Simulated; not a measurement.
# SbRh: a trial structure relaxed

Where does SbRh go from the start given, structure reported for this formula (Pnma, No. 62)?

Computed with an electronic-structure code (DFT PBE, scalar-relativistic, plane waves, PAW, unless a step's input says otherwise).

## Step 1: The starting structure

It takes space group Pnma (No. 62, orthorhombic). Conventional cell: a = 5.952 Å, b = 3.876 Å, c = 6.333 Å, α = 90.00°, β = 90.00°, γ = 90.00°. Sb (site symmetry m) is surrounded by 6 Rh at 2.59 to 2.75 Å. Rh (site symmetry m) is surrounded by 6 Sb at 2.59 to 2.75 Å.

Structure file:

```xyz
8
Lattice="5.9520 0.0000 0.0000 0.0000 3.8760 0.0000 0.0000 0.0000 6.3330" Properties=species:S:1:pos:R:3 pbc="T T T"
Sb    4.7914    2.9070    3.7365
Sb    1.1606    0.9690    2.5965
Sb    4.1366    0.9690    0.5700
Sb    1.8154    2.9070    5.7630
Rh    5.8925    2.9070    1.2159
Rh    0.0595    0.9690    5.1171
Rh    3.0355    0.9690    4.3824
Rh    2.9165    2.9070    1.9506
```

## Step 2: Probe: one point at the start

Contents of input.yaml:

```yaml
crystal:
  lattice:
    - [5.952, 0.0, 0.0]
    - [0.0, 3.876, 0.0]
    - [0.0, 0.0, 6.333]
  atoms:
    - { symbol: Sb, position: [0.805, 0.75, 0.59] }
    - { symbol: Sb, position: [0.195, 0.25, 0.41] }
    - { symbol: Sb, position: [0.695, 0.25, 0.09] }
    - { symbol: Sb, position: [0.305, 0.75, 0.91] }
    - { symbol: Rh, position: [0.99, 0.75, 0.192] }
    - { symbol: Rh, position: [0.01, 0.25, 0.808] }
    - { symbol: Rh, position: [0.51, 0.25, 0.692] }
    - { symbol: Rh, position: [0.49, 0.75, 0.308] }
basis:
  ecutwfc: 420
kpoints:
  mp_grid: { grid: [4, 6, 4] }
hamiltonian:
  xc: pbe
scf:
  occupations: { method: gaussian, width: 0.1 }
  lower_state_search: "off"
output:
  forces: true
  stress: true
  eigenvalues: true
```

Started as:

```bash
$ dft run input.yaml --threads 1 --pin off --max-ram 2560MiB --backend cpu --events-out ev --progress --plain --runs-dir out
```

Output, shortened:

```text
[...]
SCF converged after 7 iterations
Free energy (F): -51553.166853 eV
[...]
E sigma→0 (E₀):  -51553.160159 eV
Entropy (-TS):   -0.013386 eV (-1.673 meV/atom)
Fermi energy:    17.502647 eV
[...]
--- Forces (eV/Å), atoms counted from 1 ---
  atom   1  Sb     0.11165959     0.00000000     0.14372066
  atom   2  Sb    -0.11165959     0.00000000    -0.14372066
  atom   3  Sb    -0.11165959     0.00000000     0.14372066
  atom   4  Sb     0.11165959     0.00000000    -0.14372066
  atom   5  Rh     0.03523007     0.00000000     0.09407747
  atom   6  Rh    -0.03523007     0.00000000    -0.09407747
  atom   7  Rh    -0.03523007    -0.00000000     0.09407747
  atom   8  Rh     0.03523007     0.00000000    -0.09407747
[...]
--- Stress (GPa, compression-positive) ---
        6.279779       0.000000       0.000000
        0.000000       5.840185       0.000000
        0.000000       0.000000       5.757960
  P = ⅓ Tr σ = 5.9593 GPa (59.593 kbar)
--- Band table (eV; the first three rows and the last of 36) ---
[...]
```

It took 23 s on 1 thread of Intel Xeon Platinum 8259CL at 2.50GHz (Skylake/Cascade Lake), shared host; peak memory 0.64 GiB.

From the probe: pressure 6.0 GPa, largest force 0.18 eV/Å, gap on this mesh none (metal). Stress or forces are large, so a loose relaxation on a coarse mesh comes first.

(Part 1 of 4 ends here.)
